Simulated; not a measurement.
# InPt: a listed cell, distorted in several ways

Aim: see how energy, forces, stress and gap of InPt answer to random distortions, further strains and shifts, swapped elements, distortions that keep the symmetry, other functionals. Nothing is relaxed unless a step says so.

Program: an electronic-structure code. Level of theory: DFT PBE, scalar-relativistic, plane waves, PAW. These are calculated values, not measurements.

### Step 1. The structure to begin with

The structure is trigonal, space group R-3m (No. 166). Conventional cell: a = 3.165 Å, b = 3.165 Å, c = 12.986 Å, α = 90.00°, β = 90.00°, γ = 120.00°. Around In (site symmetry -3m) lie 6 Pt at 2.83 Å and 6 In at 3.16 Å. Pt (site symmetry -3m) has 6 In at 2.83 Å and 6 Pt at 3.16 Å as nearest neighbours.

Coordinates:

```cif
data_structure
_symmetry_space_group_name_H-M 'P 1'
_symmetry_Int_Tables_number 1
_cell_length_a 4.6985
_cell_length_b 4.6985
_cell_length_c 4.6985
_cell_angle_alpha 39.364
_cell_angle_beta 39.364
_cell_angle_gamma 39.364
_cell_volume 37.55
loop_
_atom_site_label
_atom_site_type_symbol
_atom_site_fract_x
_atom_site_fract_y
_atom_site_fract_z
_atom_site_occupancy
In1 In 0.50000 0.50000 0.50000 1
Pt1 Pt 0.00000 0.00000 0.00000 1
```

The structure comes from the Materials Project (structure only).

### Step 2. A distortion that keeps the symmetry

What differs from the listed cell: strain xx, yy, zz, yz, xz, xy = +3.0, +3.0, +4.5, +0.0, +0.0, +0.0 %.

Contents of input.yaml:

```yaml
crystal:
  lattice:
    - [1.6300112999, 0.9410874628, 4.5236827199]
    - [-1.6300112999, 0.9410874628, 4.5236827199]
    - [0.0, -1.8821749256, 4.5236827199]
  atoms:
    - { symbol: In, position: [0.5, 0.5, 0.5] }
    - { symbol: Pt, position: [0.0, 0.0, 0.0] }
basis:
  ecutwfc: 420
kpoints:
  mp_grid: { grid: [15, 15, 15] }
hamiltonian:
  xc: pbe
scf:
  occupations: { method: gaussian, width: 0.1 }
output:
  forces: true
  stress: true
  eigenvalues: true
```

Standard output, shortened:

```text
Warning: RAYON_NUM_THREADS=1 ignored (pool sized by the plan → 1); use --threads N
[...]
Pseudopotentials: kind: paw
Pseudopotential: In, paw, valence charge 13, recommended cutoff 420 eV (normal), In.paw
Pseudopotential: Pt, paw, valence charge 18, recommended cutoff 420 eV (normal), Pt.paw
Functional definition: PBE
[...]
Crystal: 2 atoms, lattice volume = 41.636 Å³
Basis set: ecut = 420 eV, 831 PW (Γ), FFT grids on a1−a3, a2−a3, a3, exchange–correlation on 48×48×72 points (8 copies of the dense FFT grid, shifted against one another)
Bands: 20, of which v1, the nominal top of the filled ones, is band 16 counted from 1 (15 counted from 0)
Symmetry: 12 space group operations
Space group: R-3m (ITA 166), of the structure as read, at distance tolerance 3.5e-5 Å
k-points: 344 of 3375
[...]
SCF iter   1: F=—  HF=-18121.209327 eV  |F-HF|=—  |Δ(HF+E_count)|=         —  Δρ=4.47e-3  dr2=1.86e-2  ethr=1.77e-3  ⟨swp⟩=5.9  Hψ=29979  notcnv=0
[...]
SCF iter   7: F=-18121.206060 eV  HF=-18121.206060 eV  |F-HF|=1.13e-9  |Δ(HF+E_count)|=   2.29e-8  Δρ=3.87e-6  dr2=6.91e-9  ethr=3.23e-10  ⟨swp⟩=5.6  Hψ=25670  notcnv=0
[...]
SCF converged after 7 iterations
Free energy (F): -18121.206060 eV
[...]
E sigma→0 (E₀):  -18121.204051 eV
Entropy (-TS):   -0.004019 eV (-2.009 meV/atom)
Fermi energy:    14.503606 eV
[...]
--- Forces (eV/Å), atoms counted from 1 ---
  atom   1  In    -0.00000000     0.00000000    -0.00000000
  atom   2  Pt     0.00000000    -0.00000000    -0.00000000
[...]
--- Stress (GPa, compression-positive) ---
       -8.985781       0.000000       0.000000
        0.000000      -8.985781       0.000000
        0.000000       0.000000     -13.704330
  P = ⅓ Tr σ = -10.5586 GPa (-105.586 kbar)
--- Band table (eV; the first three rows and the last of 344) ---
  k-point 0: bands = ["-83.2903", "-37.6571", "-37.4437", "-37.4437", "-0.1000", "-0.1000", "-0.0852", "0.1726", "0.1726", "4.9449", "10.4787", "12.0878", "12.0878", "12.7626", "12.7626", "13.4387", "16.8086", "24.3013", "24.3013", "25.8515"]
[...]
```

Wall time 8.2 s (1 thread of an x86-64 CPU, shared host); peak memory 0.52 GiB.

### Step 3. A distortion that keeps the symmetry

What differs from the listed cell: strain xx, yy, zz, yz, xz, xy = -0.2, -0.2, +8.8, +0.0, +0.0, +0.0 %.

Edit input.yaml of step 2 so:

```diff
@@ -2,5 +2,5 @@
   lattice:
-    - [1.6300112999, 0.9410874628, 4.5236827199]
-    - [-1.6300112999, 0.9410874628, 4.5236827199]
-    - [0.0, -1.8821749256, 4.5236827199]
+    - [1.5789142135, 0.9115865461, 4.7085586973]
+    - [-1.5789142135, 0.9115865461, 4.7085586973]
+    - [0.0, -1.8231730924, 4.7085586973]
   atoms:
```

Standard output, shortened:

```text
Warning: RAYON_NUM_THREADS=1 ignored (pool sized by the plan → 1); use --threads N
[...]
[... 4 set-up lines as earlier in the session ...]
[...]
Crystal: 2 atoms, lattice volume = 40.663 Å³
Basis set: ecut = 420 eV, 801 PW (Γ), FFT grids on a1−a3, a2−a3, a3, exchange–correlation on 48×48×72 points (8 copies of the dense FFT grid, shifted against one another)
Bands: 20, of which v1, the nominal top of the filled ones, is band 16 counted from 1 (15 counted from 0)
[... 1 set-up line as earlier in the session ...]
Space group: R-3m (ITA 166), of the structure as read, at distance tolerance 3.4e-5 Å
k-points: 344 of 3375
[...]
SCF iter   1: F=—  HF=-18121.181481 eV  |F-HF|=—  |Δ(HF+E_count)|=         —  Δρ=3.02e-3  dr2=6.92e-3  ethr=1.77e-3  ⟨swp⟩=5.9  Hψ=29526  notcnv=0
[...]
SCF iter   6: F=-18121.180893 eV  HF=-18121.180893 eV  |F-HF|=4.60e-9  |Δ(HF+E_count)|=   1.46e-7  Δρ=1.02e-5  dr2=4.49e-8  ethr=3.23e-10  ⟨swp⟩=5.9  Hψ=29147  notcnv=0
[...]
SCF converged after 6 iterations
Free energy (F): -18121.180893 eV
[...]
E sigma→0 (E₀):  -18121.179040 eV
Entropy (-TS):   -0.003707 eV (-1.853 meV/atom)
Fermi energy:    14.952211 eV
[...]
--- Forces (eV/Å), atoms counted from 1 ---
  atom   1  In     0.00000000     0.00000000     0.00000000
  atom   2  Pt    -0.00000000     0.00000000     0.00000000
[...]
--- Stress (GPa, compression-positive) ---
       -6.561956       0.000000       0.000000
        0.000000      -6.561956       0.000000
        0.000000       0.000000     -16.159859
  P = ⅓ Tr σ = -9.7613 GPa (-97.613 kbar)
--- Band table (eV; the first three rows and the last of 344) ---
  k-point 0: bands = ["-82.8139", "-37.1682", "-36.9548", "-36.9548", "0.2384", "0.2450", "0.2450", "0.5959", "0.5959", "5.1872", "10.5936", "12.5447", "12.5447", "13.2932", "13.4035", "13.4035", "16.4511", "25.8328", "25.8328", "26.7747"]
[...]
```

Wall time 7.7 s (1 thread of an x86-64 CPU, shared host); peak memory 0.55 GiB.

### Step 4. A change within the space group

Against the listed cell: strain xx, yy, zz, yz, xz, xy = +4.9, +4.9, -4.1, +0.0, +0.0, +0.0 %.

Edit input.yaml of step 3 so:

```diff
@@ -2,5 +2,5 @@
   lattice:
-    - [1.5789142135, 0.9115865461, 4.7085586973]
-    - [-1.5789142135, 0.9115865461, 4.7085586973]
-    - [0.0, -1.8231730924, 4.7085586973]
+    - [1.6600618937, 0.9584371811, 4.1513768707]
+    - [-1.6600618937, 0.9584371811, 4.1513768707]
+    - [0.0, -1.9168743624, 4.1513768707]
   atoms:
```

Standard output, shortened:

```text
Warning: RAYON_NUM_THREADS=1 ignored (pool sized by the plan → 1); use --threads N
[...]
[... 4 set-up lines as earlier in the session ...]
[...]
Crystal: 2 atoms, lattice volume = 39.631 Å³
Basis set: ecut = 420 eV, 799 PW (Γ), exchange–correlation on 64×64×64 points (8 copies of the dense FFT grid, shifted against one another)
Bands: 20, of which v1, the nominal top of the filled ones, is band 16 counted from 1 (15 counted from 0)
[... 2 set-up lines as earlier in the session ...]
k-points: 344 of 3375
[...]
SCF iter   1: F=—  HF=-18121.319335 eV  |F-HF|=—  |Δ(HF+E_count)|=         —  Δρ=3.46e-3  dr2=1.05e-2  ethr=1.77e-3  ⟨swp⟩=5.8  Hψ=29872  notcnv=0
[...]
SCF iter   6: F=-18121.317925 eV  HF=-18121.317925 eV  |F-HF|=1.30e-8  |Δ(HF+E_count)|=   7.22e-8  Δρ=1.33e-5  dr2=6.20e-8  ethr=3.23e-10  ⟨swp⟩=6.6  Hψ=29895  notcnv=0
[...]
SCF converged after 6 iterations
Free energy (F): -18121.317925 eV
[...]
E sigma→0 (E₀):  -18121.314710 eV
Entropy (-TS):   -0.006430 eV (-3.215 meV/atom)
Fermi energy:    15.497106 eV
[...]
--- Forces (eV/Å), atoms counted from 1 ---
  atom   1  In     0.00000000    -0.00000000    -0.00000000
  atom   2  Pt     0.00000000     0.00000000    -0.00000000
[...]
--- Stress (GPa, compression-positive) ---
       -3.950816       0.000000       0.000000
        0.000000      -3.950816      -0.000000
        0.000000      -0.000000      -2.540438
  P = ⅓ Tr σ = -3.4807 GPa (-34.807 kbar)
--- Band table (eV; the first three rows and the last of 344) ---
  k-point 0: bands = ["-82.4648", "-36.8399", "-36.6435", "-36.6435", "0.8843", "0.8843", "0.8884", "1.0900", "1.0900", "5.5695", "11.5323", "12.8505", "12.8505", "13.4249", "13.4249", "15.2548", "19.6095", "24.4563", "24.4563", "26.1966"]
[...]
```

Run time: 8.5 s. Hardware: 1 thread of an x86-64 CPU, shared host; peak memory 0.56 GiB.

### Step 5. Random moves and strain, cell strained

Against the listed cell: strain xx, yy, zz, yz, xz, xy = -3.0, -3.0, -2.3, -0.5, -0.3, +0.0 %; atoms moved by 0.03 Å root mean square, at most 0.03 Å.

Contents of input.yaml:

```yaml
crystal:
  lattice:
    - [1.5227181724, 0.865032082, 4.2189938169]
    - [-1.5472530157, 0.863892723, 4.2282036356]
    - [-0.0132541355, -1.793854322, 4.2373030852]
  atoms:
    - { symbol: In, position: [0.510737782, 0.4968731442, 0.4926247139] }
    - { symbol: Pt, position: [-0.010737782, 0.0031268558, 0.0073752861] }
basis:
  ecutwfc: 420
kpoints:
  mp_grid: { grid: [14, 14, 14] }
hamiltonian:
  xc: pbe
scf:
  occupations: { method: gaussian, width: 0.1 }
output:
  forces: true
  stress: true
  eigenvalues: true
```

Standard output, shortened:

```text
Warning: RAYON_NUM_THREADS=1 ignored (pool sized by the plan → 1); use --threads N
[...]
[... 4 set-up lines as earlier in the session ...]
[...]
Crystal: 2 atoms, lattice volume = 34.505 Å³
Basis set: ecut = 420 eV, 671 PW (Γ), FFT grids on a1−a2, a2−a3, a1, exchange–correlation on 48×48×64 points (8 copies of the dense FFT grid, shifted against one another)
Bands: 20, of which v1, the nominal top of the filled ones, is band 16 counted from 1 (15 counted from 0)
Symmetry: 1 space group operations
Space group: P1 (ITA 1), of the structure as read, at distance tolerance 3.3e-5 Å
k-points: 1376 of 2744 (time reversal used)
[...]
SCF iter   1: F=—  HF=-18121.253292 eV  |F-HF|=—  |Δ(HF+E_count)|=         —  Δρ=3.93e-3  dr2=1.27e-2  ethr=1.77e-3  ⟨swp⟩=5.8  Hψ=117960  notcnv=0
[...]
SCF iter   6: F=-18121.251274 eV  HF=-18121.251274 eV  |F-HF|=1.33e-8  |Δ(HF+E_count)|=   7.33e-8  Δρ=1.61e-5  dr2=7.92e-8  ethr=3.23e-10  ⟨swp⟩=6.6  Hψ=118781  notcnv=0
[...]
SCF converged after 6 iterations
Free energy (F): -18121.251274 eV
[...]
E sigma→0 (E₀):  -18121.250006 eV
Entropy (-TS):   -0.002536 eV (-1.268 meV/atom)
Fermi energy:    18.658673 eV
[...]
--- Forces (eV/Å), atoms counted from 1 ---
  atom   1  In    -0.13501704    -0.13991670    -0.04319580
  atom   2  Pt     0.13501872     0.13991852     0.04319600
[...]
--- Stress (GPa, compression-positive) ---
       11.638945      -0.168781       0.314911
       -0.168781      12.196788       0.805640
        0.314911       0.805640      15.925453
  P = ⅓ Tr σ = 13.2537 GPa (132.537 kbar)
--- Band table (eV; the first three rows and the last of 1376) ---
  k-point 0: bands = ["-79.7209", "-34.1350", "-33.8669", "-33.8617", "3.5463", "3.6277", "3.6302", "3.9937", "4.0009", "7.3796", "13.5017", "15.4631", "15.4746", "16.4534", "16.4586", "17.0239", "21.9791", "29.6962", "29.7552", "29.9172"]
[...]
```

Wall time 37 s (1 thread of an x86-64 CPU, shared host); peak memory 1.2 GiB.

Sizes of the forces (eV/Å): In1 0.20, Pt2 0.20.

### Step 6. One element swapped, cell strained: In → B, first probe

The change: B takes all sites of In, and lengths are scaled by 0.875 as a first guess of the size; strain xx, yy, zz, yz, xz, xy = -3.3, -3.3, -3.3, +0.0, +0.0, +0.0 %.

Contents of input.yaml:

```yaml
crystal:
  lattice:
    - [1.3386417285, 0.7728651623, 3.6617372499]
    - [-1.3386417285, 0.7728651623, 3.6617372499]
    - [0.0, -1.5457303246, 3.6617372499]
  atoms:
    - { symbol: B, position: [0.5, 0.5, 0.5] }
    - { symbol: Pt, position: [0.0, 0.0, 0.0] }
basis:
  ecutwfc: 420
kpoints:
  mp_grid: { grid: [9, 9, 9] }
hamiltonian:
  xc: pbe
scf:
  occupations: { method: gaussian, width: 0.1 }
output:
  forces: true
  stress: true
  eigenvalues: true
```

Standard output, shortened:

```text
[...]
SCF converged after 6 iterations
Free energy (F): -12677.776661 eV
[...]
E sigma→0 (E₀):  -12677.774823 eV
Entropy (-TS):   -0.003676 eV (-1.838 meV/atom)
Fermi energy:    19.424993 eV
[...]
--- Forces (eV/Å), atoms counted from 1 ---
  atom   1  B      0.00000000    -0.00000000     0.00000000
  atom   2  Pt     0.00000000    -0.00000000    -0.00000000
[...]
--- Stress (GPa, compression-positive) ---
       20.016817       0.000000       0.000000
        0.000000      20.016817      -0.000000
        0.000000      -0.000000     -31.494350
  P = ⅓ Tr σ = 2.8464 GPa (28.464 kbar)
--- Band table (eV; the first three rows and the last of 85) ---
  k-point 0: bands = ["-79.9049", "-34.2310", "-33.8599", "-33.8599", "6.4400", "11.9656", "14.9700", "14.9700", "16.6176", "17.2907", "17.2907", "25.0285", "25.1231", "25.1231", "32.7468"]
[...]
```

Wall time 0.86 s (1 thread of an x86-64 CPU, shared host); peak memory 0.36 GiB.

### Step 7. One element swapped, cell strained: In → B

Edit input.yaml of step 6 so:

```diff
@@ -11,3 +11,3 @@
 kpoints:
-  mp_grid: { grid: [9, 9, 9] }
+  mp_grid: { grid: [18, 18, 18] }
 hamiltonian:
@@ -20 +20,2 @@
   eigenvalues: true
+  populations: true
```

Standard output, shortened:

```text
Warning: RAYON_NUM_THREADS=1 ignored (pool sized by the plan → 1); use --threads N
[...]
[... 1 set-up line as earlier in the session ...]
Pseudopotential: B, paw, valence charge 3, recommended cutoff 420 eV (normal), B.paw
[... 2 set-up lines as earlier in the session ...]
[...]
Crystal: 2 atoms, lattice volume = 22.730 Å³
Basis set: ecut = 420 eV, 439 PW (Γ), FFT grids on a1−a3, a2−a3, a3, exchange–correlation on 36×36×54 points (8 copies of the dense FFT grid, shifted against one another)
Bands: 15, of which v1, the nominal top of the filled ones, is band 11 counted from 1 (10 counted from 0)
[... 1 set-up line as earlier in the session ...]
Space group: R-3m (ITA 166), of the structure as read, at distance tolerance 2.8e-5 Å
k-points: 580 of 5832
[...]
SCF converged after 6 iterations
Free energy (F): -12677.780964 eV
[...]
E sigma→0 (E₀):  -12677.778922 eV
Entropy (-TS):   -0.004084 eV (-2.042 meV/atom)
Fermi energy:    19.503012 eV
[...]
--- Forces (eV/Å), atoms counted from 1 ---
  atom   1  B      0.00000000    -0.00000000     0.00000000
  atom   2  Pt    -0.00000000     0.00000000     0.00000000
[...]
--- Stress (GPa, compression-positive) ---
       20.143649       0.000000       0.000000
        0.000000      20.143649      -0.000000
        0.000000      -0.000000     -31.183856
  P = ⅓ Tr σ = 3.0345 GPa (30.345 kbar)
--- Band table (eV; the first three rows and the last of 580) ---
  k-point 0: bands = ["-79.8941", "-34.2213", "-33.8498", "-33.8498", "6.4392", "11.9705", "14.9775", "14.9775", "16.6167", "17.2976", "17.2976", "25.0306", "25.1191", "25.1191", "32.7487"]
[...]
--- Löwdin populations: 2 sites ---
  site symbol       q [e]
     0      B      3.5281
     1     Pt     17.3692
  spilling = 0.004890 (of n_electrons = 21.000000)
```

Run time: 7.6 s. Hardware: 1 thread of an x86-64 CPU, shared host; peak memory 0.49 GiB.

Site by site:

```
atom  Löwdin electrons
  B1              3.53
 Pt2             17.37
```

### Step 8. Functional and cell changed: LDA

Against the listed cell: strain xx, yy, zz, yz, xz, xy = +1.4, +1.4, +1.4, +0.0, +0.0, +0.0 %.

Contents of input.yaml:

```yaml
crystal:
  lattice:
    - [1.6053251882, 0.9268349295, 4.3912265057]
    - [-1.6053251882, 0.9268349295, 4.3912265057]
    - [0.0, -1.8536698591, 4.3912265057]
  atoms:
    - { symbol: In, position: [0.5, 0.5, 0.5] }
    - { symbol: Pt, position: [0.0, 0.0, 0.0] }
basis:
  ecutwfc: 420
kpoints:
  mp_grid: { grid: [15, 15, 15] }
hamiltonian:
  xc: lda
scf:
  occupations: { method: gaussian, width: 0.1 }
output:
  forces: true
  stress: true
  eigenvalues: true
```

Standard output, shortened:

```text
Warning: RAYON_NUM_THREADS=1 ignored (pool sized by the plan → 1); use --threads N
[...]
[... 3 set-up lines as earlier in the session ...]
Functional definition: SPW92
[...]
Crystal: 2 atoms, lattice volume = 39.201 Å³
Basis set: ecut = 420 eV, 771 PW (Γ), FFT grids on a1−a3, a2−a3, a3
Bands: 20, of which v1, the nominal top of the filled ones, is band 16 counted from 1 (15 counted from 0)
[... 2 set-up lines as earlier in the session ...]
k-points: 344 of 3375
[...]
SCF iter   1: F=—  HF=-17702.509601 eV  |F-HF|=—  |Δ(HF+E_count)|=         —  Δρ=1.04e-2  dr2=5.80e-2  ethr=1.77e-3  ⟨swp⟩=5.8  Hψ=29980  notcnv=0
[...]
SCF iter   7: F=-17702.496574 eV  HF=-17702.496574 eV  |F-HF|=5.69e-9  |Δ(HF+E_count)|=   6.87e-8  Δρ=6.45e-6  dr2=1.30e-8  ethr=3.23e-10  ⟨swp⟩=6.0  Hψ=29398  notcnv=0
[...]
SCF converged after 7 iterations
Free energy (F): -17702.496574 eV
[...]
E sigma→0 (E₀):  -17702.494701 eV
Entropy (-TS):   -0.003747 eV (-1.874 meV/atom)
Fermi energy:    15.351852 eV
[...]
--- Forces (eV/Å), atoms counted from 1 ---
  atom   1  In     0.00000000     0.00000000     0.00000000
  atom   2  Pt    -0.00000000     0.00000000    -0.00000000
[...]
--- Stress (GPa, compression-positive) ---
      -13.135427      -0.000000       0.000000
       -0.000000     -13.135427       0.000000
        0.000000       0.000000     -17.103809
  P = ⅓ Tr σ = -14.4582 GPa (-144.582 kbar)
--- Band table (eV; the first three rows and the last of 344) ---
  k-point 0: bands = ["-82.7633", "-37.0287", "-36.7939", "-36.7939", "0.7601", "0.7731", "0.7731", "1.0615", "1.0615", "5.2424", "11.0217", "12.7059", "12.7059", "13.4634", "13.4634", "14.2109", "18.0741", "25.2702", "25.2702", "26.7180"]
[...]
```

Run time: 6.8 s. Hardware: 1 thread of an x86-64 CPU, shared host; peak memory 0.54 GiB.

### Step 9. All points side by side

```
step                                        case  energy (meV/atom)  pressure (GPa)  largest force (eV/Å)  gap on the mesh (eV)
   2        a distortion that keeps the symmetry               +0.0           -10.6                  0.00                  0.00
   3        a distortion that keeps the symmetry              +12.5            -9.8                  0.00                  0.00
   4             a change within the space group              -55.3            -3.5                  0.00                  0.00
   5      random moves and strain, cell strained             -23.0*            13.3                  0.20                  0.00
   7  one element swapped, cell strained: In → B                n/a             3.0                  0.00                  0.00
   8            functional and cell changed: LDA                n/a           -14.5                  0.00                  0.00
```

Energies are counted from step 2, with the smearing taken to zero; a star marks another k mesh, which can shift energies by itself, so starred rows don't rank against the others. Other atoms or functionals have another zero of energy (n/a). A gap of 0.00 means none on the mesh at this level.

**Reading.** Among the distorted cells of the listed formula and level the largest force, 0.20 eV/Å, comes in step 5, shared by 2 atoms. The pressure is 13.3 GPa in the smallest cell and -10.6 GPa in the largest; between them shape and moved atoms count too. The distorted cells of the listed formula and level show no gap on the mesh. The runs treat Pt without spin-orbit coupling.
